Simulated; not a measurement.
# KRe3Pt2: from a guess to a relaxed structure, part 2 of 4

Where does this trial cell of KRe3Pt2 go when cell and atoms are let free?

DFT PBE, scalar-relativistic, plane waves, PAW. Earlier steps stand in the parts before.

## (3) Coarse relaxation

Contents of input.yaml:

```yaml
crystal:
  lattice:
    - [6.1169808, 0.0, 0.0]
    - [-3.0584904, 5.29746076, 0.0]
    - [0.0, 0.0, 3.54002795]
  atoms:
    - { symbol: K, position: [0.0, 0.0, 0.0] }
    - { symbol: Re, position: [0.5, 0.0, 0.5] }
    - { symbol: Re, position: [0.5, 0.5, 0.5] }
    - { symbol: Re, position: [0.0, 0.5, 0.5] }
    - { symbol: Pt, position: [0.33333333, 0.66666667, 0.9300537] }
    - { symbol: Pt, position: [0.66666667, 0.33333333, 0.0699463] }
basis:
  ecutwfc: 420
kpoints:
  mp_grid: { grid: [3, 3, 6] }
hamiltonian:
  xc: pbe
scf:
  occupations: { method: gaussian, width: 0.1 }
  lower_state_search: "off"
output:
  forces: true
  stress: true
  eigenvalues: true
relax:
  adjacent_minimum: "off"
  f_tol: 0.04
  max_steps: 70
  cell: { stress_tol: 0.4 }
```

Command:

```console
$ dft run input.yaml --threads 1 --pin off --max-ram 2560MiB --backend cpu --events-out ev --progress --plain --runs-dir out
```

The log of the run:

```text
Warning: RAYON_NUM_THREADS=1 ignored (pool sized by the plan → 1); use --threads N
Engine: dft, x86_64-unknown-linux-gnu
Pseudopotentials: kind: paw
Pseudopotential: K, paw, valence charge 9, recommended cutoff 420 eV (normal), K.paw
Pseudopotential: Re, paw, valence charge 15, recommended cutoff 420 eV (normal), Re.paw
Pseudopotential: Pt, paw, valence charge 18, recommended cutoff 420 eV (normal), Pt.paw
Functional definition: PBE
  parameter kappa = 0.804
  parameter beta = 0.06672455060314922
  exchange = pbe_x(kappa = kappa, mu = beta*pi^2/3)
  correlation = pbe_c(beta = beta)
Crystal: 6 atoms, lattice volume = 114.713 Å³
Basis set: ecut = 420 eV, 2249 PW (Γ), exchange–correlation on 90×90×48 points (8 copies of the dense FFT grid, shifted against one another)
Bands: 54, of which v1, the nominal top of the filled ones, is band 45 counted from 1 (44 counted from 0)
Symmetry: 12 space group operations
Space group: P-3m1 (ITA 164), of the structure as read, at distance tolerance 4.9e-5 Å
k-points: 14 of 54
Non-local potential: K, projectors of the file, l = 0: 3, l = 1: 2, l = 2: 2
Non-local potential: Re, projectors of the file, l = 0: 3, l = 1: 2, l = 2: 2, l = 3: 1
Non-local potential: Pt, projectors of the file, l = 0: 3, l = 1: 2, l = 2: 2, l = 3: 1
PAW form: soft (Blöchl's): semilocal exchange-correlation on the pseudo side does not see the compensation charge
PAW one-centre angular grid: K, 110 points (default); XC on 64 Gauss nodes
PAW one-centre angular grid: Re, 590 points (default); XC on 64 Gauss nodes
PAW one-centre angular grid: Pt, 590 points (default); XC on 64 Gauss nodes
Initial density: superposition of atomic densities (neutral atoms: chi_scale 0, normalization atom), corrected by the library's trained network
Initial wavefunctions: pseudopotential atomic-orbital guess
Functional: x = pbe(κ = 0.804, μ = 0.2195149727645171), c = pbe(β = 0.06672455060314922)
SCF iter   1: F=—  HF=-59179.629760 eV  |F-HF|=—  |Δ(HF+E_count)|=         —  Δρ=1.37e-2  dr2=9.54e-2  ethr=1.77e-3  ⟨swp⟩=5.4  Hψ=2642  notcnv=0
preconditioner: auto → Kerker (q_TF=auto, 2.620 Å⁻¹)  [metal: Δε(μ)=0.059 eV  Ē_g=6.802 eV  σ=0.100 eV  W_gap=0.31  n_scr=32 (ndim 8)  ℏωp=24.0 eV  f_vac=0.009  D(μ)=7.06/eV (n_scr^D=68)]
SCF iter   2: F=—  HF=-59179.614402 eV  |F-HF|=—  |Δ(HF+E_count)|=   1.54e-2  Δρ=6.89e-3  dr2=2.91e-2  ethr=1.06e-4  ⟨swp⟩=1.3  Hψ=889  notcnv=0
SCF iter   3: F=—  HF=-59179.609454 eV  |F-HF|=—  |Δ(HF+E_count)|=   4.95e-3  Δρ=1.04e-3  dr2=3.40e-3  ethr=3.23e-5  ⟨swp⟩=2.4  Hψ=1053  notcnv=0
SCF iter   4: F=—  HF=-59179.608668 eV  |F-HF|=—  |Δ(HF+E_count)|=   7.85e-4  Δρ=3.99e-4  dr2=6.40e-4  ethr=3.77e-6  ⟨swp⟩=2.0  Hψ=857  notcnv=0
SCF iter   5: F=—  HF=-59179.608466 eV  |F-HF|=—  |Δ(HF+E_count)|=   2.03e-4  Δρ=1.54e-4  dr2=6.70e-5  ethr=7.11e-7  ⟨swp⟩=2.0  Hψ=876  notcnv=0
SCF iter   6: F=—  HF=-59179.608518 eV  |F-HF|=—  |Δ(HF+E_count)|=   5.28e-5  Δρ=5.48e-5  dr2=5.24e-6  ethr=7.44e-8  ⟨swp⟩=2.0  Hψ=1053  notcnv=0
SCF iter   7: F=—  HF=-59179.608519 eV  |F-HF|=—  |Δ(HF+E_count)|=   6.49e-7  Δρ=1.53e-5  dr2=3.42e-7  ethr=5.82e-9  ⟨swp⟩=2.0  Hψ=1070  notcnv=0
SCF iter   8: F=-59179.608519 eV  HF=-59179.608519 eV  |F-HF|=8.27e-9  |Δ(HF+E_count)|=   1.25e-7  Δρ=5.61e-6  dr2=4.82e-8  ethr=1.11e-10  ⟨swp⟩=9.1  Hψ=2824  notcnv=0
SCF 1 converged in 8 iterations: F = -59179.608519 eV  dr2 = 4.82e-8
relax step   1: F+E_penalty+E_count = -59179.60851919 eV  Δ(F+E_penalty+E_count) = +0.000e0 eV  max|allowed force component| = 5.971e0 eV/Å  Δτ_max = 0.0000 Å  P = +23.363 GPa  Ω = 114.713 Å³  (8 SCF iters, dr2 threshold 1.00e-7 eV, accepted)
Crystal: 6 atoms, lattice volume = 125.095 Å³
Basis set: ecut = 420 eV, 2449 PW (Γ), exchange–correlation on 90×90×48 points (8 copies of the dense FFT grid, shifted against one another)
Initial density: handed on by an earlier stage of this run
Initial wavefunctions: those handed on with the density
iter 1 solved again at ethr=2.45e-3 eV; its pass at ethr=3.10e-3 eV (dr2=2.21e0 eV) is discarded
SCF iter   1: F=—  HF=-59181.753364 eV  |F-HF|=—  |Δ(HF+E_count)|=         —  Δρ=3.53e-2  dr2=2.23e0  ethr=2.45e-3  ⟨swp⟩=1.0  Hψ=3186  notcnv=0
preconditioner: auto → LDOS  [metal: Δε(μ)=0.021 eV  Ē_g=6.246 eV  σ=0.100 eV  W_gap=0.12  n_scr=32 (ndim 8)  ℏωp=23.0 eV  f_vac=0.014  D(μ)=13.30/eV (n_scr^D=178)  β→1.0]
SCF iter   2: F=—  HF=-59181.518539 eV  |F-HF|=—  |Δ(HF+E_count)|=   2.35e-1  Δρ=1.41e-2  dr2=3.18e-1  ethr=2.45e-3  ⟨swp⟩=2.0  Hψ=1175  notcnv=0
SCF iter   3: F=—  HF=-59181.482795 eV  |F-HF|=—  |Δ(HF+E_count)|=   3.57e-2  Δρ=1.04e-2  dr2=1.96e-1  ethr=3.54e-4  ⟨swp⟩=2.0  Hψ=1540  notcnv=0  defer=28
SCF iter   4: F=—  HF=-59181.434865 eV  |F-HF|=—  |Δ(HF+E_count)|=   4.79e-2  Δρ=2.07e-3  dr2=7.24e-3  ethr=2.17e-4  ⟨swp⟩=2.0  Hψ=1134  notcnv=0  defer=28
SCF iter   5: F=—  HF=-59181.434256 eV  |F-HF|=—  |Δ(HF+E_count)|=   6.09e-4  Δρ=5.90e-4  dr2=2.51e-4  ethr=8.05e-6  ⟨swp⟩=2.0  Hψ=1002  notcnv=0  defer=28
SCF iter   6: F=—  HF=-59181.434158 eV  |F-HF|=—  |Δ(HF+E_count)|=   9.79e-5  Δρ=1.32e-4  dr2=1.78e-5  ethr=2.79e-7  ⟨swp⟩=2.1  Hψ=1082  notcnv=0  defer=26
SCF iter   7: F=—  HF=-59181.434158 eV  |F-HF|=—  |Δ(HF+E_count)|=   3.60e-7  Δρ=3.85e-5  dr2=1.40e-6  ethr=1.98e-8  ⟨swp⟩=2.3  Hψ=1033  notcnv=0  defer=26
SCF iter   8: F=-59181.434158 eV  HF=-59181.434158 eV  |F-HF|=7.82e-8  |Δ(HF+E_count)|=   4.13e-7  Δρ=1.02e-5  dr2=1.77e-7  ethr=6.67e-10  ⟨swp⟩=8.4  Hψ=2806  notcnv=0
SCF 2 converged in 8 iterations: F = -59181.434158 eV  dr2 = 1.77e-7
relax step   2: F+E_penalty+E_count = -59181.43415818 eV  Δ(F+E_penalty+E_count) = -1.826e0 eV  max|allowed force component| = 1.200e0 eV/Å  Δτ_max = 0.1580 Å  P = -1.566 GPa  Ω = 125.095 Å³  energy of the carried Pulay correction = -5.689e-3 eV  (8 SCF iters, dr2 threshold 6.00e-7 eV, accepted)
Crystal: 6 atoms, lattice volume = 122.314 Å³
Basis set: ecut = 420 eV, 2359 PW (Γ), exchange–correlation on 90×90×48 points (8 copies of the dense FFT grid, shifted against one another)
iter 1 solved again at ethr=1.73e-4 eV; its pass at ethr=3.10e-3 eV (dr2=1.56e-1 eV) is discarded
SCF iter   1: F=—  HF=-59182.239376 eV  |F-HF|=—  |Δ(HF+E_count)|=         —  Δρ=1.47e-2  dr2=1.57e-1  ethr=1.73e-4  ⟨swp⟩=1.0  Hψ=3464  notcnv=0
preconditioner: auto → LDOS  [metal: Δε(μ)=0.074 eV  Ē_g=6.115 eV  σ=0.100 eV  W_gap=0.40  n_scr=32 (ndim 8)  ℏωp=23.3 eV  f_vac=0.012  D(μ)=5.10/eV (n_scr^D=44)  β→1.0]
SCF iter   2: F=—  HF=-59182.227972 eV  |F-HF|=—  |Δ(HF+E_count)|=   1.14e-2  Δρ=6.52e-3  dr2=5.49e-2  ethr=1.73e-4  ⟨swp⟩=2.1  Hψ=1198  notcnv=0
SCF iter   3: F=—  HF=-59182.212015 eV  |F-HF|=—  |Δ(HF+E_count)|=   1.60e-2  Δρ=1.53e-3  dr2=2.98e-3  ethr=6.10e-5  ⟨swp⟩=2.0  Hψ=1115  notcnv=0
SCF iter   4: F=—  HF=-59182.211230 eV  |F-HF|=—  |Δ(HF+E_count)|=   7.85e-4  Δρ=3.45e-4  dr2=1.30e-4  ethr=3.31e-6  ⟨swp⟩=2.0  Hψ=1173  notcnv=0
SCF iter   5: F=—  HF=-59182.211080 eV  |F-HF|=—  |Δ(HF+E_count)|=   1.50e-4  Δρ=7.68e-5  dr2=5.16e-6  ethr=1.44e-7  ⟨swp⟩=2.0  Hψ=1014  notcnv=0
SCF iter   6: F=-59182.211081 eV  HF=-59182.211081 eV  |F-HF|=3.09e-8  |Δ(HF+E_count)|=   1.28e-6  Δρ=1.71e-5  dr2=2.28e-7  ethr=6.67e-10  ⟨swp⟩=7.4  Hψ=2864  notcnv=0
SCF 3 converged in 6 iterations: F = -59182.211081 eV  dr2 = 2.28e-7
relax step   3: F+E_penalty+E_count = -59182.21108142 eV  Δ(F+E_penalty+E_count) = -7.769e-1 eV  max|allowed force component| = 4.141e-1 eV/Å  Δτ_max = 0.0657 Å  P = -2.792 GPa  Ω = 122.314 Å³  energy of the carried Pulay correction = -4.214e-3 eV  (6 SCF iters, dr2 threshold 6.00e-7 eV, accepted)
[... from here on, the SCF cycles and remarks between the steps are left out ...]
relax step   4: F+E_penalty+E_count = -59182.84620354 eV  Δ(F+E_penalty+E_count) = -6.351e-1 eV  max|allowed force component| = 2.160e-1 eV/Å  Δτ_max = 0.0361 Å  P = -2.780 GPa  Ω = 119.025 Å³  energy of the carried Pulay correction = -2.424e-3 eV  (7 SCF iters, dr2 threshold 6.00e-7 eV, accepted)
relax step   5: F+E_penalty+E_count = -59183.57698800 eV  Δ(F+E_penalty+E_count) = -7.308e-1 eV  max|allowed force component| = 3.684e-1 eV/Å  Δτ_max = 0.0042 Å  P = -1.110 GPa  Ω = 114.327 Å³  energy of the carried Pulay correction = +2.212e-4 eV  (7 SCF iters, dr2 threshold 6.00e-7 eV, accepted)
relax step   6: F+E_penalty+E_count = -59184.09844665 eV  Δ(F+E_penalty+E_count) = -5.215e-1 eV  max|allowed force component| = 3.007e-1 eV/Å  Δτ_max = 0.0047 Å  P = +0.431 GPa  Ω = 110.180 Å³  energy of the carried Pulay correction = +2.648e-3 eV  (6 SCF iters, dr2 threshold 6.00e-7 eV, accepted)
relax step   7: F+E_penalty+E_count = -59184.11644872 eV  Δ(F+E_penalty+E_count) = -1.800e-2 eV  max|allowed force component| = 1.406e-1 eV/Å  Δτ_max = 0.0176 Å  P = +0.402 GPa  Ω = 108.810 Å³  energy of the carried Pulay correction = +3.470e-3 eV  (6 SCF iters, dr2 threshold 6.00e-7 eV, accepted)
relax step   8: F+E_penalty+E_count = -59184.13343700 eV  Δ(F+E_penalty+E_count) = -1.699e-2 eV  max|allowed force component| = 1.015e-3 eV/Å  Δτ_max = 0.0060 Å  P = +0.145 GPa  Ω = 109.559 Å³  energy of the carried Pulay correction = +3.020e-3 eV  (6 SCF iters, dr2 threshold 6.00e-7 eV, accepted)
relax step   9: F+E_penalty+E_count = -59184.13364289 eV  Δ(F+E_penalty+E_count) = -2.059e-4 eV  max|allowed force component| = 1.998e-4 eV/Å  Δτ_max = 0.0000 Å  P = -0.017 GPa  Ω = 109.578 Å³  energy of the carried Pulay correction = +3.008e-3 eV  (6 SCF iters, dr2 threshold 6.00e-7 eV, accepted)
relax step  10: F+E_penalty+E_count = -59184.34516261 eV  Δ(F+E_penalty+E_count) = -2.115e-1 eV  max|allowed force component| = 1.970e-4 eV/Å  Δτ_max = 0.0000 Å  P = +2.567 GPa  Ω = 109.578 Å³  stress off target by 7.38e0 GPa  SCF on the basis re-selected at this cell (its energy is not comparable with the rows above)  (6 SCF iters)
relax step  11: F+E_penalty+E_count = -59184.39295761 eV  Δ(F+E_penalty+E_count) = -4.780e-2 eV  max|allowed force component| = 1.042e-3 eV/Å  Δτ_max = 0.0001 Å  P = +0.784 GPa  Ω = 110.209 Å³  energy of the carried Pulay correction = -4.487e-4 eV  (6 SCF iters, dr2 threshold 6.00e-7 eV, accepted)
relax step  12: F+E_penalty+E_count = -59184.39841558 eV  Δ(F+E_penalty+E_count) = -5.458e-3 eV  max|allowed force component| = 1.157e-4 eV/Å  Δτ_max = 0.0001 Å  P = -0.086 GPa  Ω = 110.580 Å³  energy of the carried Pulay correction = -6.977e-4 eV  (6 SCF iters, dr2 threshold 6.00e-7 eV, accepted)
Basis set: ecut = 420 eV, 2181 PW (Γ), exchange–correlation on 72×72×64 points (8 copies of the dense FFT grid, shifted against one another)
iter 1 solved again at ethr=6.92e-8 eV; its pass at ethr=3.10e-3 eV (dr2=6.23e-5 eV) is discarded
SCF iter   1: F=—  HF=-59184.399018 eV  |F-HF|=—  |Δ(HF+E_count)|=         —  Δρ=8.67e-5  dr2=8.21e-7  ethr=6.92e-8  ⟨swp⟩=4.0  Hψ=4581  notcnv=0
preconditioner: auto → Kerker (q_TF=auto, 2.636 Å⁻¹)  [metal: Δε(μ)=0.076 eV  Ē_g=6.262 eV  σ=0.100 eV  W_gap=0.39  n_scr=26 (ndim 8)  ℏωp=24.5 eV  f_vac=0.004  D(μ)=7.07/eV (n_scr^D=70)]
SCF iter   2: F=—  HF=-59184.399055 eV  |F-HF|=—  |Δ(HF+E_count)|=   3.70e-5  Δρ=4.41e-5  dr2=2.10e-7  ethr=9.12e-10  ⟨swp⟩=2.1  Hψ=1159  notcnv=0
SCF iter   3: F=—  HF=-59184.399059 eV  |F-HF|=—  |Δ(HF+E_count)|=   4.40e-6  Δρ=3.04e-6  dr2=8.84e-9  ethr=2.33e-10  ⟨swp⟩=2.1  Hψ=1382  notcnv=0
iter 4 did not close the SCF: its close was put off for the readings that it lacked (scf_convergence_deferred on its scf_iter line)
SCF iter   4: F=-59184.399059 eV  HF=-59184.399059 eV  |F-HF|=3.35e-10  |Δ(HF+E_count)|=   5.74e-9  Δρ=9.02e-7  dr2=2.38e-9  ethr=9.82e-12  ⟨swp⟩=2.0  Hψ=811  notcnv=0
iter 5 did not close the SCF: its close was put off for the readings that it lacked (scf_convergence_deferred on its scf_iter line)
SCF iter   5: F=-59184.399059 eV  HF=-59184.399059 eV  |F-HF|=1.16e-10  |Δ(HF+E_count)|=  2.47e-10  Δρ=4.06e-7  dr2=4.35e-10  ethr=2.64e-12  ⟨swp⟩=2.0  Hψ=821  notcnv=0
SCF iter   6: F=-59184.399059 eV  HF=-59184.399059 eV  |F-HF|=2.91e-11  |Δ(HF+E_count)|=  7.28e-12  Δρ=8.03e-8  dr2=1.25e-11  ethr=1.00e-12  ⟨swp⟩=2.1  Hψ=2041  notcnv=0
SCF 13 converged in 6 iterations: F = -59184.399059 eV  dr2 = 1.25e-11
relax step  13: F+E_penalty+E_count = -59184.39905936 eV  Δ(F+E_penalty+E_count) = -6.438e-4 eV  max|allowed force component| = 1.157e-4 eV/Å  Δτ_max = 0.0000 Å  P = -0.089 GPa  Ω = 110.580 Å³  stress off target by 1.50e-1 GPa  SCF on the basis re-selected at this cell (its energy is not comparable with the rows above)  (6 SCF iters)
basis re-selected at this cell: Δ(F+E_penalty+E_count) = -6.438e-4 eV, ΔP = -0.003 GPa vs the last step (what re-selecting the basis moved, of the pressure what is left beyond the Pulay correction that the steps carried, after the strain that the cell walked since its last selection, with what the two solves' SCF thresholds leave and, on support functions, any second-order correction that the steps lacked; it is no measure of the basis error at this ecutwfc). The dense FFT grid was sized anew with the basis: this SCF ran on 36×36×32 points, the steps before it on 36×36×30, so part of this shift can come from that change (see relax.cell in the input reference). This SCF's stress stands 1.50e-1 GPa from its target on what of the cell is left free (relax.cell.stress_tol is 4.00e-1 GPa) and its largest allowed force component is 1.16e-4 eV/Å (relax.f_tol is 4.00e-2 eV/Å): within both
SCF converged after 6 iterations
Free energy (F): -59184.399059 eV
Harris-Foulkes:  -59184.399059 eV  (|F-HF|=2.91e-11)
Internal energy: -59184.363714 eV  (E = F + TS)
E sigma→0 (E₀):  -59184.381386 eV
Entropy (-TS):   -0.035346 eV (-5.891 meV/atom)
Fermi energy:    17.018257 eV
--- Per-component energies (eV) ---
  E_band       = -992.428044
  E_kinetic    = 3144.476849
  E_local      = -8052.518910  (includes V_loc(G=0)·N_el)
  E_nonlocal   = 563.520906
  E_hartree    = 3033.886401
  E_xc         = -1865.676346
  E_vxc        = -1676.387443  (∫ρ·V_xc dr)
  E_paw        = -45668.486574  (= ΣΔE_a)
  E_vpaw       = -1039.292256  (= ΣTr[D̂ρ^β])
  E_aug_tail   = 0.000201  (compensation charges beyond the density's cutoff)
  E_ewald      = -10339.566241
  E_smearing   = -0.035346  (= −TS)
  E_closure    = 0.000000  (closes the sum)
  Σ components = -59184.399059   (vs F -59184.399059, Δ=0.00e0)
--- Forces (eV/Å), atoms counted from 1 ---
  atom   1  K      0.00000000    -0.00000000     0.00000000
  atom   2  Re    -0.00000000     0.00000000     0.00000000
  atom   3  Re    -0.00000000    -0.00000000     0.00000000
  atom   4  Re    -0.00000000     0.00000000     0.00000000
  atom   5  Pt    -0.00000000     0.00000000     0.00011572
  atom   6  Pt     0.00000000    -0.00000000    -0.00011572
  max |Σ_I F_I| component: 2.31e-18 eV/Å
--- Stress (GPa, compression-positive) ---
       -0.150186       0.000000      -0.000000
        0.000000      -0.150186       0.000000
       -0.000000       0.000000       0.032828
  P = ⅓ Tr σ = -0.0892 GPa (-0.892 kbar)
--- Band table (eV; the first three rows and the last of 14) ---
  k-point 0: bands = ["-81.3198", "-81.3161", "-63.1569", "-63.0622", "-63.0622", "-35.7896", "-35.7731", "-35.4446", "-35.4446", "-35.3897", "-35.3897", "-25.7987", "-25.2123", "-25.2123", "-25.0394", "-24.9068", "-24.9068", "-24.5826", "-24.5440", "-24.5440", "-11.5664", "4.6475", "4.6475", "4.8418", "8.1201", "10.9847", "12.4635", "12.4635", "12.5609", "12.7597", "12.7597", "12.9973", "12.9973", "13.1291", "13.2752", "13.3999", "13.3999", "14.5623", "14.5623", "14.7859", "16.6308", "16.6308", "16.9510", "16.9510", "18.2594", "18.3263", "18.3441", "18.3441", "18.4563", "19.5885", "19.5885", "20.7253", "20.7253", "21.9140"]
  k-point 1: bands = ["-81.3198", "-81.3161", "-63.1570", "-63.0622", "-63.0622", "-35.7879", "-35.7740", "-35.4451", "-35.4451", "-35.3896", "-35.3896", "-25.7954", "-25.2126", "-25.2126", "-25.0448", "-24.9053", "-24.9053", "-24.5825", "-24.5441", "-24.5441", "-11.5654", "4.6438", "4.6438", "4.8039", "8.4123", "11.1364", "11.3957", "12.2477", "12.2477", "12.6691", "12.6691", "13.0175", "13.0175", "13.3324", "13.9306", "13.9306", "14.4330", "14.4330", "14.4991", "14.6036", "16.6955", "16.6955", "17.1802", "17.1802", "17.2224", "18.2321", "18.3703", "18.3703", "18.4925", "18.9704", "18.9704", "20.9510", "20.9510", "21.9143"]
  k-point 2: bands = ["-81.3197", "-81.3161", "-63.1571", "-63.0622", "-63.0622", "-35.7846", "-35.7758", "-35.4461", "-35.4461", "-35.3894", "-35.3894", "-25.7888", "-25.2133", "-25.2133", "-25.0557", "-24.9024", "-24.9024", "-24.5824", "-24.5444", "-24.5444", "-11.5632", "4.6365", "4.6365", "4.7323", "9.1470", "10.4881", "11.5088", "11.6923", "11.6923", "13.2080", "13.2080", "13.3167", "13.3167", "13.3722", "13.8399", "14.1275", "14.1275", "14.2101", "14.2101", "15.5118", "16.2136", "16.3282", "16.3282", "18.0348", "18.0348", "18.1787", "18.4514", "18.4514", "18.6193", "18.6518", "18.6518", "20.7855", "20.7855", "21.2266"]
  k-point 13: bands = ["-81.3179", "-81.3179", "-63.1098", "-63.1098", "-63.0622", "-35.7797", "-35.7797", "-35.4518", "-35.4180", "-35.4180", "-35.3842", "-25.3206", "-25.3206", "-25.0284", "-24.9815", "-24.9815", "-24.9011", "-24.7638", "-24.7638", "-24.7427", "-11.5598", "4.6280", "4.6280", "4.7416", "11.3247", "11.3247", "11.6978", "11.6978", "11.8872", "12.7526", "13.1486", "13.1486", "13.2132", "13.4358", "13.4358", "14.9419", "15.0627", "15.0627", "15.1436", "15.1436", "15.5483", "15.6710", "16.1857", "16.5031", "16.5031", "16.7053", "16.7053", "17.4218", "18.3007", "18.3007", "18.8578", "19.5506", "19.5506", "20.0926"]
--- Relaxed structure (11 steps of the walk, 11 accepted, 2 SCFs on fresh bases) ---
  F+E_penalty+E_count = -59184.39905936 eV   max|allowed force component| = 1.157e-4 eV/Å   (the final SCF, on the basis selected at the relaxed cell)
  cell:  # Å, volume = 110.5797 Å³
    - [5.296297187992151, 9.395331841890283e-33, 1.1895619907433275e-16]
    - [-2.6481485939960754, 4.58672791079329, -5.947809953716637e-17]
    - [6.884250312466659e-17, 5.905003006915736e-34, 4.5519785753951965]
  atoms:
    - { symbol: K, position: [8.944823655216785e-35, -9.922081618126592e-35, -1.3475852807705147e-18] }
    - { symbol: Re, position: [0.5000000000000001, -2.80241999901286e-35, 0.5] }
    - { symbol: Re, position: [0.5, 0.5, 0.5] }
    - { symbol: Re, position: [-6.201026756490573e-17, 0.5, 0.5] }
    - { symbol: Pt, position: [0.3333333333333333, 0.6666666666666666, 0.9999983668363573] }
    - { symbol: Pt, position: [0.6666666666666667, 0.3333333333333333, 1.6331636426534469e-6] }
```

Run time: 2.3 min. Hardware: 1 thread of Intel Xeon at 2.50GHz (Skylake/Cascade Lake), shared host; peak memory 0.46 GiB.

Step by step:

```csv
step,E - E(step 1) (eV/cell),largest force component (eV/Å),pressure (GPa),volume (Å³)
1,0.0000,5.9707,23.36,114.71
2,-1.8256,1.1997,-1.57,125.09
3,-2.6026,0.4141,-2.79,122.31
4,-3.2377,0.2160,-2.78,119.02
5,-3.9685,0.3684,-1.11,114.33
6,-4.4899,0.3007,0.43,110.18
7,-4.5079,0.1406,0.40,108.81
8,-4.5249,0.0010,0.15,109.56
9,-4.5251,0.0002,-0.02,109.58
10,-4.7366,0.0002,2.57,109.58
11,-4.7844,0.0010,0.78,110.21
12,-4.7899,0.0001,-0.09,110.58
13,-4.7905,0.0001,-0.09,110.58
```

Step 1 is the start. Steps 10, 13 each repeat the geometry before them on a plane-wave basis chosen anew, so the energy can jump there without any move.

|  | before | after | change |
| --- | --- | --- | --- |
| a (Å) | 6.117 | 5.296 | -13.4 % |
| b (Å) | 6.117 | 5.296 | -13.4 % |
| c (Å) | 3.540 | 4.552 | +28.6 % |
| volume (Å³/atom) | 19.12 | 18.43 | -3.6 % |
| shortest distance (Å) | 2.331 | 2.648 | +13.6 % |
| space group (0.01 Å) | P-3m1 | P6/mmm | changed |

(Continued in part 3 of 4.)
